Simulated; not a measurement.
# The titanium atom (triplet): density functionals in def2-SVP

What do functionals of several rungs give for the titanium atom (triplet)?

The runs use an electronic-structure code, Gaussian basis; def2-SVP, all electrons in the functionals, frozen cores in the correlation of double hybrids and RPA.

Plan: SPW92, PBE, BLYP, revPBE, r2SCAN, B97M-V, PBE0, B3LYP, r2SCANh, r2SCAN0, BHLYP, CAM-B3LYP, wB97X-V, wB97M-V, HSE06, B2PLYP, PBE-QIDH, RPA-PBE.

4 further runs of the same task are left out: 4 for a known fault of the program.

## Step 1: The atom

A free atom, in its lowest state of this spin that the program finds.

1 atom, charge 0, spin multiplicity 3.

No dispersion term is added; B97M-V, wB97X-V, wB97M-V hold VV10 nonlocal correlation. B3LYP takes the VWN-RPA correlation. HSE06 is the plane-wave form.

## Step 2: SPW92 (unrestricted)

The input, in.yaml:

```yaml
crystal:
  periodic: [false, false, false]
  atoms:
    - {symbol: Ti, position_ang: [0.000000, 0.000000, 0.000000]}
basis:
  gaussian: {orbitals: def2-SVP}
magnetization: {spin_polarized: true, initial_magnetization: 2}
hamiltonian: {xc: {name: SPW92}}
```

Launch:

```
dft run in.yaml --threads 1 --pin off --events-out ev --progress --plain --max-ram 2393MiB
```

The program printed:

```text
Functional definition: SPW92
  name "SPW92"
  cite "Dirac, Proc. Camb. Phil. Soc. 26, 376 (1930) doi:10.1017/S0305004100016108"
  cite "Slater, Phys. Rev. 81, 385 (1951) doi:10.1103/PhysRev.81.385"
  cite "Perdew & Wang, Phys. Rev. B 45, 13244 (1992) doi:10.1103/PhysRevB.45.13244"
  exchange = slater_x
  correlation = pw_c
236 factors; integrals over basis functions are off by at most 9.2e-5 eV
mean field evaluation 1: about -23036.0449 eV, gradient 3.8e1 eV
mean field evaluation 2: about -23012.4600 eV, gradient 5.9e1 eV
mean field evaluation 4: about -23051.2636 eV, gradient 9.9e0 eV
mean field evaluation 8: about -23050.1307 eV, gradient 1.2e1 eV
mean field evaluation 16: about -23052.1985 eV, gradient 4.3e-2 eV
mean field evaluation 32: about -23052.2932 eV, gradient 4.2e-2 eV
mean field evaluation 64: about -23051.9945 eV, gradient 5.4e0 eV
mean field evaluation 96: about -23052.2884 eV, gradient 4.3e-4 eV
mean field evaluation 128: about -23052.1436 eV, gradient 1.2e0 eV
mean field evaluation 160: about -23052.2831 eV, gradient 8.6e-1 eV
mean field evaluation 192: about -23052.2900 eV, gradient 8.8e-4 eV
mean field evaluation 224: about -23052.2900 eV, gradient 5.5e-3 eV
mean field evaluation 256: about -23052.2288 eV, gradient 9.4e-1 eV
mean field evaluation 288: about -23052.2936 eV, gradient 2.5e-2 eV
mean field evaluation 320: about -23052.2937 eV, gradient 5.9e-2 eV
mean field -23052.29377123 eV, -847.1561706868 hartree, gradient 3.9e-6 eV, S^2 2.244742; 8 other end points of the search recorded, 0 dependent functions left out
reference -23052.29380124 eV, -847.1561717895 hartree; 12, 10 occupied and 19, 21 virtual orbitals, 236 factors
Total energy: -23052.29380124 eV, -847.1561717895 hartree
```

Run time: 6.5 s. Hardware: 1 thread of Arm Neoverse V2, shared host.

From the report: ⟨S²⟩ of the determinant 2.245 (pure triplet: 2.00).

## Step 3: PBE (unrestricted)

Changes to in.yaml since step 2:

```diff
@@ -7,2 +7,3 @@
 magnetization: {spin_polarized: true, initial_magnetization: 2}
-hamiltonian: {xc: {name: SPW92}}
+hamiltonian: {xc: {name: PBE}}
+output: {orbitals: {seedname: orbitals}}
```

Same command.

The program printed:

```text
Functional definition: PBE
  name "PBE"
  cite "Perdew, Burke & Ernzerhof, Phys. Rev. Lett. 77, 3865 (1996) doi:10.1103/PhysRevLett.77.3865"
  parent pbe
  parameter kappa = 0.804
  parameter beta = 0.06672455060314922
  exchange = pbe_x(kappa = kappa, mu = beta*pi^2/3)
  correlation = pbe_c(beta = beta)
236 factors; integrals over basis functions are off by at most 9.2e-5 eV
mean field evaluation 1: about -23085.7330 eV, gradient 3.8e1 eV
mean field evaluation 2: about -23062.5301 eV, gradient 5.8e1 eV
mean field evaluation 4: about -23101.1193 eV, gradient 9.7e0 eV
mean field evaluation 8: about -23102.1800 eV, gradient 1.5e0 eV
mean field evaluation 16: about -23102.0237 eV, gradient 3.1e0 eV
mean field evaluation 32: about -23102.2227 eV, gradient 2.1e-1 eV
mean field evaluation 64: about -23102.2208 eV, gradient 8.8e-3 eV
mean field evaluation 96: about -23101.9033 eV, gradient 5.5e0 eV
mean field evaluation 128: about -23102.2206 eV, gradient 2.5e-6 eV
mean field evaluation 160: about -23102.1080 eV, gradient 2.1e-2 eV
mean field evaluation 192: about -23102.2277 eV, gradient 2.2e-4 eV
mean field evaluation 224: about -23102.2277 eV, gradient 1.6e-2 eV
mean field evaluation 256: about -23102.2125 eV, gradient 3.8e-1 eV
mean field evaluation 288: about -23102.2223 eV, gradient 3.5e-1 eV
mean field evaluation 320: about -23102.2260 eV, gradient 2.4e-1 eV
mean field evaluation 352: about -23102.1316 eV, gradient 1.5e0 eV
mean field evaluation 384: about -23102.2277 eV, gradient 1.5e-2 eV
mean field -23102.22770513 eV, -848.9912089113 hartree, gradient 1.1e-6 eV, S^2 2.246719; 18 other end points of the search recorded, 0 dependent functions left out
reference -23102.22773752 eV, -848.9912101013 hartree; 12, 10 occupied and 19, 21 virtual orbitals, 236 factors
Total energy: -23102.22773752 eV, -848.9912101013 hartree
```

It took 16 s on 1 thread of Arm Neoverse V2, shared host.

From the report: ⟨S²⟩ of the determinant 2.247 (pure triplet: 2.00).

## Step 4: BLYP (unrestricted)

Changes to in.yaml since step 3:

```diff
@@ -7,3 +7,2 @@
 magnetization: {spin_polarized: true, initial_magnetization: 2}
-hamiltonian: {xc: {name: PBE}}
-output: {orbitals: {seedname: orbitals}}
+hamiltonian: {xc: {name: BLYP}}
```

Same command.

The program printed:

```text
Functional definition: BLYP
  name "BLYP"
  cite "Becke, Phys. Rev. A 38, 3098 (1988) doi:10.1103/PhysRevA.38.3098"
  cite "Lee, Yang & Parr, Phys. Rev. B 37, 785 (1988) doi:10.1103/PhysRevB.37.785"
  parameter beta = 0.0042
  parameter a = 0.04918
  parameter b = 0.132
  parameter c = 0.2533
  parameter d = 0.349
  exchange = b88_x(beta = beta)
  correlation = lyp_c(a = a, b = b, c = c, d = d)
236 factors; integrals over basis functions are off by at most 9.2e-5 eV
mean field evaluation 1: about -23092.6384 eV, gradient 3.8e1 eV
mean field evaluation 2: about -23069.2550 eV, gradient 5.9e1 eV
mean field evaluation 4: about -23108.2046 eV, gradient 9.5e0 eV
mean field evaluation 8: about -23109.3171 eV, gradient 1.6e0 eV
mean field evaluation 16: about -23109.3398 eV, gradient 1.3e-2 eV
mean field evaluation 32: about -23109.3520 eV, gradient 1.0e-5 eV
mean field evaluation 64: about -23109.2091 eV, gradient 2.7e-5 eV
mean field evaluation 96: about -23109.3489 eV, gradient 9.4e-3 eV
mean field evaluation 128: about -23108.4440 eV, gradient 2.8e0 eV
mean field evaluation 160: about -23109.3324 eV, gradient 9.8e-1 eV
mean field evaluation 192: about -23109.3512 eV, gradient 4.7e-2 eV
mean field evaluation 224: about -23109.2381 eV, gradient 2.7e0 eV
mean field evaluation 256: about -23106.9975 eV, gradient 1.2e1 eV
mean field evaluation 288: about -23109.3520 eV, gradient 1.5e-2 eV
mean field evaluation 320: about -23109.3356 eV, gradient 4.5e-1 eV
mean field evaluation 352: about -23109.3369 eV, gradient 3.9e-1 eV
mean field evaluation 384: about -23108.3861 eV, gradient 4.1e0 eV
mean field evaluation 416: about -23109.3392 eV, gradient 2.8e-1 eV
mean field -23109.35202992 eV, -849.2530230182 hartree, gradient 4.9e-6 eV, S^2 2.168568; 14 other end points of the search recorded, 0 dependent functions left out
reference -23109.35223249 eV, -849.2530304625 hartree; 12, 10 occupied and 19, 21 virtual orbitals, 236 factors
Total energy: -23109.35223249 eV, -849.2530304625 hartree
```

It took 17 s on 1 thread of Arm Neoverse V2, shared host.

From the report: ⟨S²⟩ of the determinant 2.169 (pure triplet: 2.00).

## Step 5: revPBE (unrestricted)

Changes to in.yaml since step 4:

```diff
@@ -7,2 +7,2 @@
 magnetization: {spin_polarized: true, initial_magnetization: 2}
-hamiltonian: {xc: {name: BLYP}}
+hamiltonian: {xc: {name: revPBE}}
```

Same command.

The program printed:

```text
Functional definition: revPBE
  name "revPBE"
  cite "Zhang & Yang, Phys. Rev. Lett. 80, 890 (1998) doi:10.1103/PhysRevLett.80.890"
  cite "Perdew, Burke & Ernzerhof, Phys. Rev. Lett. 77, 3865 (1996) doi:10.1103/PhysRevLett.77.3865"
  parameter kappa = 1.245
  parameter beta = 0.06672455060314922
  exchange = pbe_x(kappa = kappa, mu = beta*pi^2/3)
  correlation = pbe_c(beta = beta)
236 factors; integrals over basis functions are off by at most 9.2e-5 eV
mean field evaluation 1: about -23089.2401 eV, gradient 3.8e1 eV
mean field evaluation 2: about -23066.1486 eV, gradient 5.9e1 eV
mean field evaluation 4: about -23104.6471 eV, gradient 9.6e0 eV
mean field evaluation 8: about -23105.7013 eV, gradient 1.5e0 eV
mean field evaluation 16: about -23105.5601 eV, gradient 3.0e0 eV
mean field evaluation 32: about -23105.7382 eV, gradient 9.3e-1 eV
mean field evaluation 64: about -23105.6494 eV, gradient 3.0e-3 eV
mean field evaluation 96: about -23105.7549 eV, gradient 2.2e-1 eV
mean field evaluation 128: about -23105.6494 eV, gradient 5.2e-4 eV
mean field evaluation 160: about -23105.7527 eV, gradient 1.4e-1 eV
mean field evaluation 192: about -23105.7644 eV, gradient 2.0e-2 eV
mean field evaluation 224: about -23096.3487 eV, gradient 2.8e1 eV
mean field evaluation 256: about -23105.1540 eV, gradient 5.9e0 eV
mean field evaluation 288: about -23105.6681 eV, gradient 2.7e0 eV
mean field evaluation 320: about -23105.7644 eV, gradient 6.0e-2 eV
mean field evaluation 352: about -23105.0484 eV, gradient 5.3e0 eV
mean field evaluation 384: about -23105.0422 eV, gradient 6.5e0 eV
mean field evaluation 416: about -23102.9969 eV, gradient 6.7e0 eV
mean field evaluation 448: about -23105.6650 eV, gradient 1.5e0 eV
mean field evaluation 480: about -23105.7645 eV, gradient 2.5e-4 eV
mean field -23105.76447046 eV, -849.1211826398 hartree, gradient 1.8e-6 eV, S^2 2.300492; 25 other end points of the search recorded, 0 dependent functions left out
reference -23105.76450981 eV, -849.1211840859 hartree; 12, 10 occupied and 19, 21 virtual orbitals, 236 factors
Total energy: -23105.76450981 eV, -849.1211840859 hartree
```

Wall time 18 s (1 thread of Arm Neoverse V2, shared host).

From the report: ⟨S²⟩ of the determinant 2.300 (pure triplet: 2.00).

## Step 6: r2SCAN (unrestricted)

Changes to in.yaml since step 5:

```diff
@@ -7,2 +7,2 @@
 magnetization: {spin_polarized: true, initial_magnetization: 2}
-hamiltonian: {xc: {name: revPBE}}
+hamiltonian: {xc: {name: r2SCAN}}
```

Launched as before.

The program printed:

```text
Functional definition: r2SCAN
  name "r2SCAN"
  cite "Furness, Kaplan, Ning, Perdew & Sun, J. Phys. Chem. Lett. 11, 8208 (2020) doi:10.1021/acs.jpclett.0c02405"
  cite "Furness, Kaplan, Ning, Perdew & Sun, J. Phys. Chem. Lett. 11, 9248 (2020) doi:10.1021/acs.jpclett.0c03077"
  parent r2scan
  parameter k0 = 0.174
  parameter k1 = 0.065
  parameter a1 = 4.9479
  exchange = r2scan_x(k0 = k0, k1 = k1, a1 = a1)
  correlation = r2scan_c
236 factors; integrals over basis functions are off by at most 9.2e-5 eV
mean field evaluation 1: about -23091.1156 eV, gradient 3.7e1 eV
mean field evaluation 2: about -23069.3322 eV, gradient 5.4e1 eV
mean field evaluation 4: about -23107.3024 eV, gradient 4.2e0 eV
mean field evaluation 8: about -23107.5136 eV, gradient 8.3e-1 eV
mean field evaluation 16: about -23107.5176 eV, gradient 1.3e-2 eV
mean field evaluation 32: about -23107.6525 eV, gradient 2.3e-5 eV
mean field evaluation 64: about -23107.4777 eV, gradient 9.3e-1 eV
mean field evaluation 96: about -23107.6320 eV, gradient 5.6e-2 eV
mean field evaluation 128: about -23107.6311 eV, gradient 1.6e-1 eV
mean field evaluation 160: about -23107.5515 eV, gradient 5.1e-1 eV
mean field evaluation 192: about -23106.8537 eV, gradient 1.4e0 eV
mean field evaluation 224: about -23107.6526 eV, gradient 5.2e-6 eV
mean field evaluation 256: about -23107.6525 eV, gradient 2.6e-2 eV
mean field evaluation 288: about -23106.4955 eV, gradient 2.6e0 eV
mean field -23107.65261640 eV, -849.1905707231 hartree, gradient 4.3e-6 eV, S^2 2.340112; 13 other end points of the search recorded, 0 dependent functions left out
reference -23107.65265064 eV, -849.1905719814 hartree; 12, 10 occupied and 19, 21 virtual orbitals, 236 factors
Total energy: -23107.65265064 eV, -849.1905719814 hartree
```

Run time: 30 s. Hardware: 1 thread of Arm Neoverse V2, shared host.

From the report: ⟨S²⟩ of the determinant 2.340 (pure triplet: 2.00).

## Step 7: B97M-V (unrestricted)

Changes to in.yaml since step 6:

```diff
@@ -7,2 +7,2 @@
 magnetization: {spin_polarized: true, initial_magnetization: 2}
-hamiltonian: {xc: {name: r2SCAN}}
+hamiltonian: {xc: {name: B97M-V}}
```

Same command.

The program printed:

```text
Functional definition: B97M-V
  name "B97M-V"
  cite "Mardirossian & Head-Gordon, J. Chem. Phys. 142, 074111 (2015) doi:10.1063/1.4907719"
  cite "Becke, J. Chem. Phys. 107, 8554 (1997) doi:10.1063/1.475007"
  cite "Vydrov & Van Voorhis, J. Chem. Phys. 133, 244103 (2010) doi:10.1063/1.3521275"
  # Of w^i u^j: cxij and so on, Table III.
  parameter cx00 = 1.000
  parameter cx01 = 1.308
  parameter cx02 = 1.901
  parameter cx10 = 0.416
  parameter cx11 = 3.070
  parameter css00 = 1.000
  parameter css02 = -1.855
  parameter css10 = -5.668
  parameter css32 = -20.497
  parameter css42 = -20.364
  parameter cos00 = 1.000
  parameter cos01 = 1.573
  parameter cos03 = -6.298
  parameter cos10 = 2.535
  parameter cos32 = -6.427
  parameter b = 6.0
  parameter c = 0.01
  gx(w, u) = cx00 + cx01*u + cx02*u^2 + (cx10 + cx11*u)*w
  gss(w, u) = css00 + css02*u^2 + css10*w + (css32*w^3 + css42*w^4)*u^2
  gos(w, u) = cos00 + cos01*u + cos03*u^3 + cos10*w + cos32*w^3*u^2
  exchange = spin_sum(e_x_unif_s*gx(b97_w, b97_u_x))
  correlation = spin_sum(e_c_pw_mod_same_spin*gss(b97_w, b97_u_same))
      + integral(e_c_pw_mod_opposite_spin*gos(b97_w_opposite, b97_u_opposite)) + vv10(b, c)
236 factors; integrals over basis functions are off by at most 9.2e-5 eV
mean field evaluation 1: about -23086.4425 eV, gradient 3.6e1 eV
mean field evaluation 2: about -23065.7567 eV, gradient 5.3e1 eV
mean field evaluation 4: about -23101.3372 eV, gradient 9.4e0 eV
mean field evaluation 8: about -23102.9069 eV, gradient 1.8e0 eV
mean field evaluation 16: about -23102.9556 eV, gradient 4.3e-3 eV
mean field evaluation 32: about -23086.4425 eV, gradient 3.6e1 eV
mean field evaluation 64: about -23102.9556 eV, gradient 2.8e-6 eV
mean field evaluation 96: about -23101.3820 eV, gradient 2.0e-3 eV
mean field evaluation 128: about -23101.2684 eV, gradient 5.1e-1 eV
mean field evaluation 160: about -23102.9556 eV, gradient 1.8e-3 eV
mean field evaluation 192: about -23101.5567 eV, gradient 1.6e0 eV
mean field -23102.95563871 eV, -849.0179599767 hartree, gradient 5.7e-6 eV, S^2 2.004701; 8 other end points of the search recorded, 0 dependent functions left out
reference -23102.95568585 eV, -849.0179617091 hartree; 12, 10 occupied and 19, 21 virtual orbitals, 236 factors
Total energy: -23102.95568585 eV, -849.0179617091 hartree
```

Wall time 38 s (1 thread of Arm Neoverse V2, shared host).

From the report: ⟨S²⟩ of the determinant 2.005 (pure triplet: 2.00).

## Step 8: PBE0 (unrestricted)

Changes to in.yaml since step 7:

```diff
@@ -7,2 +7,3 @@
 magnetization: {spin_polarized: true, initial_magnetization: 2}
-hamiltonian: {xc: {name: B97M-V}}
+hamiltonian: {xc: {name: PBE0}}
+output: {orbitals: {seedname: orbitals}}
```

The command is unchanged.

The program printed:

```text
Functional definition: PBE0
  name "PBE0"
  cite "Adamo & Barone, J. Chem. Phys. 110, 6158 (1999) doi:10.1063/1.478522"
  cite "Perdew, Burke & Ernzerhof, Phys. Rev. Lett. 77, 3865 (1996) doi:10.1103/PhysRevLett.77.3865"
  parent pbe
  parameter a = 0.25
  parameter kappa = 0.804
  parameter beta = 0.06672455060314922
  exchange = (1 - a)*pbe_x(kappa = kappa, mu = beta*pi^2/3) + a*exact_x
  correlation = pbe_c(beta = beta)
236 factors; integrals over basis functions are off by at most 9.2e-5 eV
mean field evaluation 1: about -23102.4212 eV, gradient 6.1e0 eV
mean field evaluation 2: about -23102.6773 eV, gradient 1.6e0 eV
mean field evaluation 4: about -23102.8511 eV, gradient 1.2e0 eV
mean field evaluation 8: about -23103.3495 eV, gradient 4.1e-1 eV
mean field evaluation 16: about -23103.3573 eV, gradient 2.9e-4 eV
mean field evaluation 32: about -23102.4851 eV, gradient 6.8e0 eV
mean field -23103.35730403 eV, -849.0327209050 hartree, gradient 6.2e-6 eV, S^2 2.002965; 6 other end points of the search recorded, 0 dependent functions left out
reference -23103.35732812 eV, -849.0327217904 hartree; 12, 10 occupied and 19, 21 virtual orbitals, 236 factors
Total energy: -23103.35732812 eV, -849.0327217904 hartree
```

It took 1.8 s on 1 thread of Arm Neoverse V2, shared host.

From the report: ⟨S²⟩ of the determinant 2.003 (pure triplet: 2.00).

## Step 9: B3LYP (unrestricted)

Changes to in.yaml since step 8:

```diff
@@ -7,3 +7,2 @@
 magnetization: {spin_polarized: true, initial_magnetization: 2}
-hamiltonian: {xc: {name: PBE0}}
-output: {orbitals: {seedname: orbitals}}
+hamiltonian: {xc: {name: B3LYP}}
```

The command is unchanged.

The program printed:

```text
Functional definition: B3LYP
  name "B3LYP"
  cite "Stephens, Devlin, Chabalowski & Frisch, J. Phys. Chem. 98, 11623 (1994) doi:10.1021/j100096a001"
  cite "Becke, Phys. Rev. A 38, 3098 (1988) doi:10.1103/PhysRevA.38.3098"
  cite "Lee, Yang & Parr, Phys. Rev. B 37, 785 (1988) doi:10.1103/PhysRevB.37.785"
  cite "Vosko, Wilk & Nusair, Can. J. Phys. 58, 1200 (1980) doi:10.1139/p80-159"
  parameter a0 = 0.2
  parameter ax = 0.72
  parameter ac = 0.81
  exchange = (1 - a0 - ax)*slater_x + ax*b88_x + a0*exact_x
  correlation = (1 - ac)*vwn_rpa_c + ac*lyp_c
236 factors; integrals over basis functions are off by at most 9.2e-5 eV
mean field evaluation 1: about -23103.4695 eV, gradient 1.9e1 eV
mean field evaluation 2: about -23081.5453 eV, gradient 3.2e1 eV
mean field evaluation 4: about -23108.7984 eV, gradient 3.4e0 eV
mean field evaluation 8: about -23109.3947 eV, gradient 5.0e-1 eV
mean field evaluation 16: about -23109.4111 eV, gradient 1.1e-2 eV
mean field evaluation 32: about -23109.4112 eV, gradient 9.0e-6 eV
mean field -23109.41115646 eV, -849.2551958783 hartree, gradient 8.2e-6 eV, S^2 2.001954; 6 other end points of the search recorded, 0 dependent functions left out
reference -23109.41130983 eV, -849.2552015145 hartree; 12, 10 occupied and 19, 21 virtual orbitals, 236 factors
Total energy: -23109.41130983 eV, -849.2552015145 hartree
```

It took 2.1 s on 1 thread of Arm Neoverse V2, shared host.

From the report: ⟨S²⟩ of the determinant 2.002 (pure triplet: 2.00).

## Step 10: r2SCANh (unrestricted)

Changes to in.yaml since step 9:

```diff
@@ -7,2 +7,2 @@
 magnetization: {spin_polarized: true, initial_magnetization: 2}
-hamiltonian: {xc: {name: B3LYP}}
+hamiltonian: {xc: {name: r2SCANh}}
```

Launched as before.

The program printed:

```text
Functional definition: r2SCANh
  name "r2SCANh"
  cite "Bursch, Neugebauer, Ehlert & Grimme, J. Chem. Phys. 156, 134105 (2022) doi:10.1063/5.0086040"
  cite "Furness, Kaplan, Ning, Perdew & Sun, J. Phys. Chem. Lett. 11, 8208 (2020) doi:10.1021/acs.jpclett.0c02405"
  cite "Furness, Kaplan, Ning, Perdew & Sun, J. Phys. Chem. Lett. 11, 9248 (2020) doi:10.1021/acs.jpclett.0c03077"
  parent r2scan
  parameter a = 0.1
  parameter k0 = 0.174
  parameter k1 = 0.065
  parameter a1 = 4.9479
  exchange = (1 - a)*r2scan_x(k0 = k0, k1 = k1, a1 = a1) + a*exact_x
  correlation = r2scan_c
236 factors; integrals over basis functions are off by at most 9.2e-5 eV
mean field evaluation 1: about -23101.1248 eV, gradient 2.0e1 eV
mean field evaluation 2: about -23081.0049 eV, gradient 3.1e1 eV
mean field evaluation 4: about -23105.2439 eV, gradient 1.1e1 eV
mean field evaluation 8: about -23107.3204 eV, gradient 4.9e0 eV
mean field evaluation 16: about -23107.5709 eV, gradient 6.5e-2 eV
mean field evaluation 32: about -23107.5711 eV, gradient 1.5e-4 eV
mean field evaluation 64: about -23105.1986 eV, gradient 1.2e1 eV
mean field evaluation 96: about -23107.5711 eV, gradient 8.6e-3 eV
mean field evaluation 128: about -23107.5789 eV, gradient 2.1e-3 eV
mean field evaluation 160: about -23107.5790 eV, gradient 3.8e-3 eV
mean field evaluation 192: about -23107.5475 eV, gradient 5.2e-1 eV
mean field -23107.57897160 eV, -849.1878643266 hartree, gradient 5.7e-6 eV, S^2 2.212895; 17 other end points of the search recorded, 0 dependent functions left out
reference -23107.57900248 eV, -849.1878654617 hartree; 12, 10 occupied and 19, 21 virtual orbitals, 236 factors
Total energy: -23107.57900248 eV, -849.1878654617 hartree
```

Wall time 21 s (1 thread of Arm Neoverse V2, shared host).

From the report: ⟨S²⟩ of the determinant 2.213 (pure triplet: 2.00).

## Step 11: r2SCAN0 (unrestricted)

Changes to in.yaml since step 10:

```diff
@@ -7,2 +7,2 @@
 magnetization: {spin_polarized: true, initial_magnetization: 2}
-hamiltonian: {xc: {name: r2SCANh}}
+hamiltonian: {xc: {name: r2SCAN0}}
```

Launched as before.

The program printed:

```text
Functional definition: r2SCAN0
  name "r2SCAN0"
  cite "Bursch, Neugebauer, Ehlert & Grimme, J. Chem. Phys. 156, 134105 (2022) doi:10.1063/5.0086040"
  cite "Furness, Kaplan, Ning, Perdew & Sun, J. Phys. Chem. Lett. 11, 8208 (2020) doi:10.1021/acs.jpclett.0c02405"
  cite "Furness, Kaplan, Ning, Perdew & Sun, J. Phys. Chem. Lett. 11, 9248 (2020) doi:10.1021/acs.jpclett.0c03077"
  parent r2scan
  parameter a = 0.25
  parameter k0 = 0.174
  parameter k1 = 0.065
  parameter a1 = 4.9479
  exchange = (1 - a)*r2scan_x(k0 = k0, k1 = k1, a1 = a1) + a*exact_x
  correlation = r2scan_c
236 factors; integrals over basis functions are off by at most 9.2e-5 eV
mean field evaluation 1: about -23106.4026 eV, gradient 6.1e0 eV
mean field evaluation 2: about -23106.7233 eV, gradient 1.8e0 eV
mean field evaluation 4: about -23107.0208 eV, gradient 1.6e0 eV
mean field evaluation 8: about -23107.5085 eV, gradient 7.5e-2 eV
mean field evaluation 16: about -23107.5095 eV, gradient 4.2e-5 eV
mean field evaluation 32: about -23106.7346 eV, gradient 6.5e0 eV
mean field -23107.50950235 eV, -849.1853113788 hartree, gradient 8.3e-6 eV, S^2 2.008886; 4 other end points of the search recorded, 0 dependent functions left out
reference -23107.50952833 eV, -849.1853123335 hartree; 12, 10 occupied and 19, 21 virtual orbitals, 236 factors
Total energy: -23107.50952833 eV, -849.1853123335 hartree
```

Run time: 4.2 s. Hardware: 1 thread of Arm Neoverse V2, shared host.

From the report: ⟨S²⟩ of the determinant 2.009 (pure triplet: 2.00).

(Continued in part 2 of 2.)
